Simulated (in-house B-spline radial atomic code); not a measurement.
# Zr⁺: ionisation energy by several methods

Aim: the ionisation energy of Zr⁺ by several methods, each as the difference of two self-consistent energies (Zr⁺ and the next ion, [Kr] 4d2).

Method: scalar-relativistic (X2C), several functionals, spin-polarised, exact exchange averaged over the configuration; spherical all-electron atom at the radial basis limit. Code: in-house B-spline radial atomic code version 1.

**1. The atom as given**

```
element       : zirconium (Z = 40)
charge        : +1
electrons     : 39
configuration : [Kr] 4d2 5s1
nucleus       : Fermi, rms radius 4.269 fm
```

The outer shells:

[Kr] 4d2 5s1
```
[Kr] core
4d [↑ ][↑ ][  ][  ][  ]
5s [↑ ]
```

Where spins are not typed, each open shell is filled with up spins first.

**2. PBE0, a global hybrid**

Input settings:

```ini
Z = 40
electrons = 39.0
configuration = [Kr] 4d2 5s1
hamiltonian = x2c
method = pbe0
spin_polarised = True
nucleus = fermi
rms_radius = 4.2694
mass_number = 90
atomic_mass = 89.904698755
speed_of_light = 137.035999084
exact_exchange = averaged over the configuration
```

Started as:

```bash
python run_scf.py task.json out
```

The settings of every run stand in task.json; they run in order.

**3. TPSSh, a global hybrid**

Settings: those of step 2 with these lines changed.

```diff
@@ -4,3 +4,3 @@
 hamiltonian = x2c
-method = pbe0
+method = tpssh
 spin_polarised = True
```

**4. B3LYP, a global hybrid**

Settings: those of step 3 with these lines changed.

```diff
@@ -4,3 +4,3 @@
 hamiltonian = x2c
-method = tpssh
+method = b3lyp
 spin_polarised = True
```

**5. B97-1, a global hybrid**

Settings: those of step 4 with these lines changed.

```diff
@@ -4,3 +4,3 @@
 hamiltonian = x2c
-method = b3lyp
+method = b97_1
 spin_polarised = True
```

**6. CAM-B3LYP, a range-separated hybrid**

Settings: those of step 5 with these lines changed.

```diff
@@ -4,3 +4,3 @@
 hamiltonian = x2c
-method = b97_1
+method = camb3lyp
 spin_polarised = True
```

**7. r2SCAN0, a global hybrid**

Settings: those of step 6 with these lines changed.

```diff
@@ -4,3 +4,3 @@
 hamiltonian = x2c
-method = camb3lyp
+method = r2scan0
 spin_polarised = True
```

Before running: The tabulated ionisation energy is 13.13 eV (measured; NIST Atomic Spectra Database). What does each method give, and which comes nearest?

As calculated:

| method | rung | total energy (hartree) | ΔSCF (eV) | −ε highest (eV) | ΔSCF less tabulated (eV) |
| --- | --- | --- | --- | --- | --- |
| PBE0 | global hybrid | -3597.7182 | 13.231 | 11.117 (5s up) | +0.101 |
| TPSSh | global hybrid | -3597.8896 | 13.129 | 10.672 (5s up) | -0.001 |
| B3LYP | global hybrid | -3598.0831 | 13.362 | 10.998 (5s up) | +0.232 |
| B97-1 | global hybrid | -3597.8587 | 12.920 | 10.755 (5s up) | -0.210 |
| r2SCAN0 | global hybrid | -3597.9985 | 13.210 | 11.322 (5s up) | +0.080 |
| CAM-B3LYP | range-separated hybrid | -3598.2382 | 13.187 | 12.060 (5s up) | +0.057 |

What this shows: Against the tabulated ionisation energy, 13.13 eV (measured; NIST Atomic Spectra Database), the best here is TPSSh (-0.001 eV) and the worst B3LYP (+0.232 eV, or 1.8 %). Relativistic terms that these runs lack can be as large as the gaps between close methods, so the nearest may be so by luck. Spin-orbit coupling is left out. Open shells are averaged (over orientations, and over spins where the run is restricted), while tables refer to the lowest levels.

**Sources of the measured values.**

NIST Atomic Spectra Database reports: ionisation energy of Zr⁺ 13.13 eV.

Time and hardware: 6 timed runs behind this took 0.96 to 4.4 s of wall time each (median 1.2 s), on one thread (processor not recorded).
